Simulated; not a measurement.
# Be: ab initio molecular dynamics

The task, for Be: run short molecular dynamics at set temperatures.

The COD cell was measured well above room temperature, so it is larger than a cold one.

Computed with an electronic-structure code (DFT PBE+D3(BJ), scalar-relativistic, plane waves, PAW, unless a step's input says otherwise).

## (1) Starting point

Symmetry: P6_3/mmc, No. 194, hexagonal system. The conventional cell has a = 2.300 Å, b = 2.300 Å, c = 3.601 Å, α = 90.00°, β = 90.00°, γ = 120.00°. Be (site symmetry -6m2) is surrounded by 12 Be at 2.24 to 2.30 Å.

Coordinates:

```cif
data_structure
_symmetry_space_group_name_H-M 'P6_3/mmc'
_symmetry_Int_Tables_number 194
_cell_length_a 2.2995
_cell_length_b 2.2995
_cell_length_c 3.6009
_cell_angle_alpha 90.000
_cell_angle_beta 90.000
_cell_angle_gamma 120.000
_cell_volume 16.49
loop_
_atom_site_label
_atom_site_type_symbol
_atom_site_symmetry_multiplicity
_atom_site_Wyckoff_symbol
_atom_site_fract_x
_atom_site_fract_y
_atom_site_fract_z
_atom_site_occupancy
Be1 Be 2 c 0.33333 0.66667 0.25000 1
```

Source of the structure: the Crystallography Open Database.

## (2) Probe: one point at the start

Input file input.yaml:

```yaml
crystal:
  lattice:
    - [2.2995019849, 0.0, 0.0]
    - [-1.1497509925, 1.991427135, 0.0]
    - [0.0, 0.0, 3.6009]
  atoms:
    - { symbol: Be, position: [0.3333333333, 0.6666666667, 0.25] }
    - { symbol: Be, position: [0.6666666667, 0.3333333333, 0.75] }
basis:
  ecutwfc: 420
kpoints:
  mp_grid: { grid: [9, 9, 6] }
hamiltonian:
  xc: pbe
  dispersion: d3bj
scf:
  occupations: { method: gaussian, width: 0.1 }
output:
  forces: true
  stress: true
  eigenvalues: true
```

Command:

```sh
> dft run input.yaml --threads 4 --pin off --max-ram 5120MiB --backend cpu --events-out ev --progress --plain --runs-dir out
```

The program printed:

```text
[... 31 lines left out ...]
SCF 1 converged in 6 iterations: F = -186.214481 eV  dr2 = 8.34e-15
SCF converged after 6 iterations
Free energy (F): -186.214481 eV
Harris-Foulkes:  -186.214481 eV  (|F-HF|=0.00e0)
Internal energy: -186.213802 eV  (E = F + TS)
E sigma→0 (E₀):  -186.214142 eV
Entropy (-TS):   -0.000679 eV (-0.340 meV/atom)
Fermi energy:    7.466048 eV
--- Per-component energies (eV) ---
  E_band       = 11.212797
  E_kinetic    = 40.956051
  E_local      = 5.316662  (includes V_loc(G=0)·N_el)
  E_nonlocal   = 8.715012
  E_hartree    = 0.080603
  E_xc         = -39.200978
  E_vxc        = -41.143714  (∫ρ·V_xc dr)
  E_paw        = -119.076256  (= ΣΔE_a)
  E_vpaw       = -2.792419  (= ΣTr[D̂ρ^β])
  E_aug_tail   = -0.000001  (compensation charges beyond the density's cutoff)
  E_ewald      = -82.324862
  E_disp       = -0.680032  (pairwise vdW)
  E_smearing   = -0.000679  (= −TS)
  E_closure    = -0.000000  (closes the sum)
  Σ components = -186.214481   (vs F -186.214481, Δ=0.00e0)
--- Forces (eV/Å), atoms counted from 1 ---
  atom   1  Be     0.00000000     0.00000000     0.00000000
  atom   2  Be    -0.00000000    -0.00000000     0.00000000
  max |Σ_I F_I| component: 3.70e-17 eV/Å
--- Stress (GPa, compression-positive) ---
      -10.937145       0.000000       0.000000
        0.000000     -10.937145       0.000000
        0.000000       0.000000     -13.132518
  P = ⅓ Tr σ = -11.6689 GPa (-116.689 kbar)
--- Band table (eV; the first three rows and the last of 48) ---
  k-point 0: bands = ["-3.3761", "3.4980", "8.8099", "23.1036", "23.1036", "25.9028"]
  k-point 1: bands = ["-3.1374", "2.3008", "10.5538", "23.3160", "23.3160", "25.8160"]
  k-point 2: bands = ["-2.4215", "0.3959", "14.0704", "22.6729", "23.9077", "23.9077"]
  k-point 47: bands = ["6.6313", "6.6313", "8.1174", "8.1174", "13.6662", "13.6662"]
```

Run time: 0.27 s. Hardware: 4 threads of an x86-64 CPU, shared host; peak memory 0.31 GiB.

The cell is taken as given, not relaxed at this level.

## (3) Reference: the perfect supercell

Input file input.yaml:

```yaml
crystal:
  lattice:
    - [-3.4492529773, -1.991427135, -3.6009]
    - [-1.0e-10, 3.98285427, -3.6009]
    - [3.4492529774, -1.9914271349, -3.6009]
  atoms:
    - { symbol: Be, position: [0.4722222222, 0.1388888889, 0.1388888889] }
    - { symbol: Be, position: [0.4722222222, 0.4722222222, 0.8055555556] }
    - { symbol: Be, position: [0.1388888889, 0.1388888889, 0.4722222222] }
    - { symbol: Be, position: [0.4722222222, 0.8055555556, 0.4722222222] }
    - { symbol: Be, position: [0.1388888889, 0.4722222222, 0.1388888889] }
    - { symbol: Be, position: [0.8055555556, 0.1388888889, 0.8055555556] }
    - { symbol: Be, position: [0.1388888889, 0.8055555556, 0.8055555556] }
    - { symbol: Be, position: [0.8055555556, 0.4722222222, 0.4722222222] }
    - { symbol: Be, position: [0.8055555556, 0.8055555556, 0.1388888889] }
    - { symbol: Be, position: [0.1944444444, 0.8611111111, 0.1944444444] }
    - { symbol: Be, position: [0.1944444444, 0.1944444444, 0.8611111111] }
    - { symbol: Be, position: [0.8611111111, 0.8611111111, 0.5277777778] }
    - { symbol: Be, position: [0.1944444444, 0.5277777778, 0.5277777778] }
    - { symbol: Be, position: [0.8611111111, 0.1944444444, 0.1944444444] }
    - { symbol: Be, position: [0.5277777778, 0.8611111111, 0.8611111111] }
    - { symbol: Be, position: [0.8611111111, 0.5277777778, 0.8611111111] }
    - { symbol: Be, position: [0.5277777778, 0.1944444444, 0.5277777778] }
    - { symbol: Be, position: [0.5277777778, 0.5277777778, 0.1944444444] }
  symmetry: { detect: false }
basis:
  ecutwfc: 420
kpoints:
  mp_grid: { grid: [3, 3, 3], shift: [0.0, 0.0, 0.0] }
hamiltonian:
  xc: pbe
  dispersion: d3bj
scf:
  occupations: { method: gaussian, width: 0.1 }
output:
  forces: true
  stress: true
  eigenvalues: true
```

Command:

```sh
> dft run input.yaml --threads 4 --pin off --max-ram 5120MiB --backend cpu --events-out ev --progress --plain --runs-dir out
```

The program printed, shortened:

```text
Warning: RAYON_NUM_THREADS=4 ignored (pool sized by the plan → 4); use --threads N
[...]
Pseudopotentials: kind: paw
Pseudopotential: Be, paw, valence charge 2, recommended cutoff 420 eV (normal), Be.paw
Functional definition: PBE
[...]
Crystal: 18 atoms, lattice volume = 148.406 Å³
Basis set: ecut = 420 eV, 2893 PW (Γ), exchange–correlation on 72×72×72 points (8 copies of the dense FFT grid, shifted against one another)
Bands: 36, of which v1, the nominal top of the filled ones, is band 18 counted from 1 (17 counted from 0)
Symmetry: 1 space group operations
k-points: 14 of 27 (time reversal used)
[...]
SCF iter   1: F=—  HF=-1675.966610 eV  |F-HF|=—  |Δ(HF+E_count)|=         —  Δρ=1.41e-3  dr2=2.45e-3  ethr=1.77e-3  ⟨swp⟩=9.0  Hψ=3322  notcnv=0  defer=12
[...]
SCF iter   6: F=-1675.967034 eV  HF=-1675.967034 eV  |F-HF|=4.27e-11  |Δ(HF+E_count)|=  1.30e-10  Δρ=1.67e-7  dr2=6.73e-11  ethr=3.31e-12  ⟨swp⟩=1.0  Hψ=988  notcnv=0
[...]
SCF converged after 6 iterations
Free energy (F): -1675.967034 eV
[...]
E sigma→0 (E₀):  -1675.967034 eV
Entropy (-TS):   -0.000000 eV (-0.000 meV/atom)
Fermi energy:    7.858241 eV
[...]
--- Forces (eV/Å), atoms counted from 1 ---
  atom   1  Be    -0.00000093     0.00000215     0.00264283
  atom   2  Be    -0.00000085     0.00000027     0.00264273
  atom   3  Be     0.00000090     0.00000208     0.00264362
  atom   4  Be    -0.00000125    -0.00000419     0.00264519
  atom   5  Be    -0.00000002     0.00000088     0.00264405
  atom   6  Be     0.00000007     0.00000147     0.00264341
  atom   7  Be     0.00000100    -0.00000188     0.00264632
  atom   8  Be     0.00000087     0.00000181     0.00264344
[...]
--- Stress (GPa, compression-positive) ---
      -11.304469       0.000000      -0.000000
        0.000000     -11.304468       0.000000
       -0.000000       0.000000     -12.565363
  P = ⅓ Tr σ = -11.7248 GPa (-117.248 kbar)
--- Band table (eV; the first three rows and the last of 14) ---
[... band rows left out ...]
[...]
```

It took 1.7 s on 4 threads of an x86-64 CPU, shared host; peak memory 0.47 GiB.

## (4) The perfect supercell under the smearing of the next run

Changes to input.yaml since step 3:

```diff
@@ -24,3 +24,2 @@
     - { symbol: Be, position: [0.5277777778, 0.5277777778, 0.1944444444] }
-  symmetry: { detect: false }
 basis:
@@ -33,3 +32,3 @@
 scf:
-  occupations: { method: gaussian, width: 0.1 }
+  occupations: { method: fermi_dirac, width: 0.2241 }
 output:
```

Command:

```sh
> dft run input.yaml --threads 4 --pin off --max-ram 5120MiB --backend cpu --events-out ev --progress --plain --runs-dir out
```

The program printed, shortened:

```text
[...]
SCF converged after 6 iterations
Free energy (F): -1676.011584 eV
[...]
E sigma→0 (E₀):  -1675.939955 eV
Entropy (-TS):   -0.143258 eV (-7.959 meV/atom)
Fermi energy:    7.852982 eV
[...]
--- Forces (eV/Å), atoms counted from 1 ---
  atom   1  Be     0.00000000    -0.00000000     0.00249239
  atom   2  Be     0.00000000    -0.00000000     0.00249239
  atom   3  Be     0.00000000    -0.00000000     0.00249239
  atom   4  Be     0.00000000    -0.00000000     0.00249239
  atom   5  Be     0.00000000    -0.00000000     0.00249239
  atom   6  Be     0.00000000    -0.00000000     0.00249239
  atom   7  Be     0.00000000    -0.00000000     0.00249239
  atom   8  Be     0.00000000    -0.00000000     0.00249239
[...]
--- Stress (GPa, compression-positive) ---
      -11.098428      -0.000000       0.000000
       -0.000000     -11.098428       0.000000
        0.000000       0.000000     -12.682256
  P = ⅓ Tr σ = -11.6264 GPa (-116.264 kbar)
--- Band table (eV; the first three rows and the last of 6) ---
[...]
```

Wall time 0.91 s (4 threads of an x86-64 CPU, shared host); peak memory 0.52 GiB.

## (5) Molecular dynamics, 2600 K

78 steps of 1.5 fs with a Langevin thermostat, velocities drawn for 2600 K, at 1.10 times the reference volume.

Changes to input.yaml since step 4:

```diff
@@ -2,5 +2,5 @@
   lattice:
-    - [-3.4492529773, -1.991427135, -3.6009]
-    - [-1.0e-10, 3.98285427, -3.6009]
-    - [3.4492529774, -1.9914271349, -3.6009]
+    - [-3.5605952617, -2.0557106329, -3.7171374677]
+    - [-1.0e-10, 4.1114212657, -3.7171374677]
+    - [3.5605952617, -2.0557106328, -3.7171374677]
   atoms:
@@ -33,2 +33,4 @@
   occupations: { method: fermi_dirac, width: 0.2241 }
+  lower_state_search: "off"
+  convergence: { dr2_threshold: 1.0e-07 }
 output:
@@ -36,2 +38,9 @@
   stress: true
-  eigenvalues: true
+md:
+  timestep: 1.5
+  n_steps: 78
+  ensemble: nvt_langevin
+  temperature: 2600.0
+  initial_velocities: maxwell_boltzmann
+  seed: 6974
+  friction: 0.005
```

Command:

```sh
> dft run input.yaml --threads 4 --pin off --max-ram 5120MiB --backend cpu --events-out ev --progress --plain --runs-dir out
```

The program printed, shortened:

```text
Warning: md: disabling space-group detection — thermal motion breaks the input geometry's symmetry, so no spatial operation reduces the k-mesh or symmetrises the density; time reversal is kept, so that k and −k are solved as one point where they differ and the mesh holds both, and exact [...]
Warning: output.stress: scf.convergence.dr2_threshold = 1e-7 eV (the SCF's general default) is looser than the 1.8e-9 eV advised for a printed stress (1e-10 eV for each atom of the cell: 18). What an SCF threshold leaves in a stress goes as its square root, and in the free energy as the [...]
Warning: RAYON_NUM_THREADS=4 ignored (pool sized by the plan → 4); use --threads N
band count auto-derived: 38 (N_el = 36.0; filled up to band 18; 36 by the electrons, moments and atoms)
[...]
[... 3 set-up lines as earlier in the session ...]
[...]
Crystal: 18 atoms, lattice volume = 163.247 Å³
Basis set: ecut = 420 eV, 3175 PW (Γ), exchange–correlation on 80×80×80 points (8 copies of the dense FFT grid, shifted against one another)
Bands: 38, of which v1, the nominal top of the filled ones, is band 18 counted from 1 (17 counted from 0)
[... 1 set-up line as earlier in the session ...]
k-points: 14 of 27 (time reversal used)
[...]
SCF iter   1: F=—  HF=-1674.564966 eV  |F-HF|=—  |Δ(HF+E_count)|=         —  Δρ=7.81e-4  dr2=8.02e-4  ethr=1.77e-3  ⟨swp⟩=7.9  Hψ=3254  notcnv=0
[...]
md step     0: t =     0.00 fs  T =  2455.6 K  F+E_penalty+E_count = -1674.56480621 eV  E_kin = 5.713292 eV  P_inst = -15.2921 GPa  (6 SCF iters)
[...]
md step     5: t =     7.50 fs  T =  1473.7 K  F+E_penalty+E_count = -1672.29561275 eV  E_kin = 3.428768 eV  P_inst = -12.1341 GPa  (5 SCF iters, 3 dispersion substeps)
[...]
md step    10: t =    15.00 fs  T =   442.3 K  F+E_penalty+E_count = -1669.64856779 eV  E_kin = 1.029116 eV  P_inst = -8.4113 GPa  (5 SCF iters, 3 dispersion substeps)
[...]
md step    15: t =    22.50 fs  T =  1157.3 K  F+E_penalty+E_count = -1671.15318758 eV  E_kin = 2.692692 eV  P_inst = -10.3121 GPa  (5 SCF iters, 3 dispersion substeps)
[...]
md step    19: t =    28.50 fs  T =  1830.9 K  F+E_penalty+E_count = -1672.24663049 eV  E_kin = 4.259996 eV  P_inst = -11.7195 GPa  (4 SCF iters, 3 dispersion substeps)
md step    20: t =    30.00 fs  T =  1939.6 K  F+E_penalty+E_count = -1672.27934342 eV  E_kin = 4.512798 eV  P_inst = -11.6322 GPa  (5 SCF iters, 3 dispersion substeps)
```

## (6) The output, continued: dynamics (nvt_langevin) at 2600 K, volume x 1.1

The log, continued, shortened:

```text
md step    21: t =    31.50 fs  T =  1716.1 K  F+E_penalty+E_count = -1672.21787139 eV  E_kin = 3.992868 eV  P_inst = -11.8196 GPa  (5 SCF iters, 3 dispersion substeps)
[...]
md step    35: t =    52.50 fs  T =  1682.5 K  F+E_penalty+E_count = -1670.98017223 eV  E_kin = 3.914537 eV  P_inst = -8.1551 GPa  (5 SCF iters, 3 dispersion substeps)
[...]
md step    49: t =    73.50 fs  T =  1365.3 K  F+E_penalty+E_count = -1670.23127743 eV  E_kin = 3.176517 eV  P_inst = -8.6935 GPa  (4 SCF iters, 3 dispersion substeps)
[...]
md step    63: t =    94.50 fs  T =  1903.1 K  F+E_penalty+E_count = -1670.93967456 eV  E_kin = 4.427813 eV  P_inst = -9.0047 GPa  (5 SCF iters, 3 dispersion substeps)
[...]
md step    77: t =   115.50 fs  T =  1754.4 K  F+E_penalty+E_count = -1669.62460690 eV  E_kin = 4.081827 eV  P_inst = -6.2367 GPa  (5 SCF iters, 3 dispersion substeps)
[...]
SCF converged after 6 iterations
Free energy (F): -1669.660766 eV
[...]
E sigma→0 (E₀):  -1669.464837 eV
Entropy (-TS):   -0.391856 eV (-21.770 meV/atom)
Fermi energy:    6.706028 eV
[...]
--- Forces (eV/Å), atoms counted from 1 ---
  atom   1  Be     0.40845495    -0.78586064    -2.40454022
  atom   2  Be     0.41988027    -1.57681218    -1.25699782
  atom   3  Be     0.28914789     0.26711251     0.29033705
  atom   4  Be    -0.05787057     1.48729081     0.74575936
  atom   5  Be    -0.17274180    -0.00111712     1.22780011
  atom   6  Be     1.03331638     1.15145424     1.40230699
  atom   7  Be     0.57465734    -0.28039329    -1.07706101
  atom   8  Be    -1.79335965     0.03997361     0.28276980
[...]
--- Stress (GPa, compression-positive) ---
      -12.694030       4.729854      -1.636830
        4.729854      -7.288796       2.965923
       -1.636830       2.965923      -6.543105
  P = ⅓ Tr σ = -8.8420 GPa (-88.420 kbar)
--- MD trajectory: 78 steps, t = 0.0 → 117.0 fs ---
  final state: T = 1747.7 K   F+E_penalty+E_count = -1669.66076573 eV   E_kin = 4.066364 eV
```

Run time: 2 min. Hardware: 4 threads of an x86-64 CPU, shared host; peak memory 0.56 GiB.

## (7) Traces and frames

Every 4 steps (energy changes from step 0; pressure with its kinetic part):

| time (fs) | T (K) | potential (meV/atom) | pressure (GPa) |
| --- | --- | --- | --- |
| 0.0 | 2456 | 0.0 | -15.3 |
| 6.0 | 1742 | 84.3 | -13.2 |
| 12.0 | 601 | 243.6 | -9.3 |
| 18.0 | 601 | 253.6 | -8.8 |
| 24.0 | 1265 | 167.8 | -11.0 |
| 30.0 | 1940 | 127.0 | -11.6 |
| 36.0 | 1729 | 159.2 | -10.5 |
| 42.0 | 1550 | 206.0 | -8.4 |
| 48.0 | 1520 | 209.9 | -7.9 |
| 54.0 | 1770 | 198.7 | -8.2 |
| 60.0 | 1594 | 212.9 | -8.5 |
| 66.0 | 1653 | 228.1 | -8.2 |
| 72.0 | 1359 | 242.5 | -8.6 |
| 78.0 | 1834 | 227.0 | -8.6 |
| 84.0 | 2059 | 198.1 | -9.3 |
| 90.0 | 2256 | 193.3 | -8.9 |
| 96.0 | 2068 | 197.8 | -8.8 |
| 102.0 | 2186 | 194.4 | -8.6 |
| 108.0 | 1986 | 240.8 | -7.4 |
| 114.0 | 1783 | 273.4 | -6.3 |

Frames as positions (Å) and forces (eV/Å):

```xyz
18
Lattice="-3.561 -2.056 -3.717 0.000 4.111 -3.717 3.561 -2.056 -3.717" Properties=species:S:1:pos:R:3:forces:R:3 pbc="T T T" time_fs=78.0 T_K=1834
Be   -1.160   -0.792   -3.409   -1.285    0.629    1.925
Be    1.106   -0.486   -6.866   -1.525   -0.973    1.291
Be    1.161   -0.822   -2.801   -0.483    0.481   -0.671
Be   -0.266    1.543   -6.304    0.652   -2.143   -3.756
Be   -0.457    1.309   -3.075    1.434    0.795    0.984
Be   -0.005   -2.764   -6.598    0.056    0.243   -0.605
Be    2.169    1.417   -6.747    0.392   -0.177    0.236
Be   -1.396   -0.756   -6.584    0.626    0.040   -1.148
Be   -2.517    1.248   -6.910   -0.303    0.167    0.177
Be   -0.451    2.686   -4.962    1.975    1.766    2.512
Be    2.267   -1.329   -4.748    0.291    0.181   -0.616
Be   -0.949    0.766   -8.476   -0.892   -0.160    0.319
Be    0.693    0.640   -4.615    1.173    0.000   -0.885
Be   -2.546   -1.495   -4.970   -0.563    0.580    0.981
Be    1.211    0.633   -8.568   -1.603    0.595   -0.855
Be   -0.106   -1.310   -8.633   -0.696   -0.382    0.319
Be    0.210   -1.408   -4.627   -0.294   -1.405   -1.674
Be   -1.606    0.663   -5.039    1.044   -0.237    1.462
18
Lattice="-3.561 -2.056 -3.717 0.000 4.111 -3.717 3.561 -2.056 -3.717" Properties=species:S:1:pos:R:3:forces:R:3 pbc="T T T" time_fs=117.0 T_K=1748
Be   -1.965   -0.517   -2.689    0.408   -0.786   -2.405
Be    0.895   -0.522   -6.719    0.420   -1.577   -1.257
Be    0.766   -0.761   -3.325    0.289    0.267    0.290
Be   -0.376    1.148   -7.206   -0.058    1.487    0.746
Be   -0.054    1.394   -3.571   -0.173   -0.001    1.228
Be   -0.383   -3.179   -7.182    1.033    1.151    1.402
Be    1.984    1.304   -7.012    0.575   -0.280   -1.077
Be   -1.223   -0.749   -7.115   -1.793    0.040    0.283
Be   -2.671    1.285   -6.626    0.737   -0.249   -2.239
Be   -0.216    2.923   -5.096   -0.732   -0.453    0.106
Be    2.060   -1.373   -4.938   -0.655    0.488   -1.476
Be   -1.616    0.494   -8.955    0.988    1.524    0.687
Be    1.091    0.858   -5.392   -1.981   -0.971    2.922
Be   -2.421   -1.561   -4.900   -0.351    0.583   -0.554
Be    0.748    0.303   -8.686    0.435    1.291    0.053
Be   -0.183   -1.458   -8.794   -0.456   -1.464   -0.075
Be   -0.421   -1.693   -5.514    1.355   -0.515    1.645
Be   -1.360    0.620   -5.059   -0.040   -0.535   -0.278
```

Pair distribution functions g(r) over the second half, up to half the cell's height:

| r (Å) | Be-Be |
| --- | --- |
| 1.65 | 0.0 |
| 1.75 | 0.1 |
| 1.85 | 0.2 |
| 1.95 | 0.6 |
| 2.05 | 1.5 |
| 2.15 | 2.1 |
| 2.25 | 2.7 |
| 2.35 | 3.1 |
| 2.45 | 2.6 |
| 2.55 | 1.4 |

## (8) Summary of results

| quantity | value |
| --- | --- |
| mean temperature, second half (2600 K run) | 1869 K, spread 278 K |
| mean pressure, second half (2600 K run) | -8.3 GPa |
| mean potential energy above the perfect cell (2600 K run) | 302 meV/atom |
| mean square move, first to last frame (2600 K run) | Be 0.13 Å² |

In words: Over the second half of the 2600 K run the temperature averages 1869 K, with a standard deviation of 278 K. Among the stored frames no atom gets farther than 0.8 Å from its first place (drift of the whole removed), against a shortest distance of 2.31 Å, so within this short run the atoms stay near their sites. Runs this short are not equilibrated, so the means are rough.
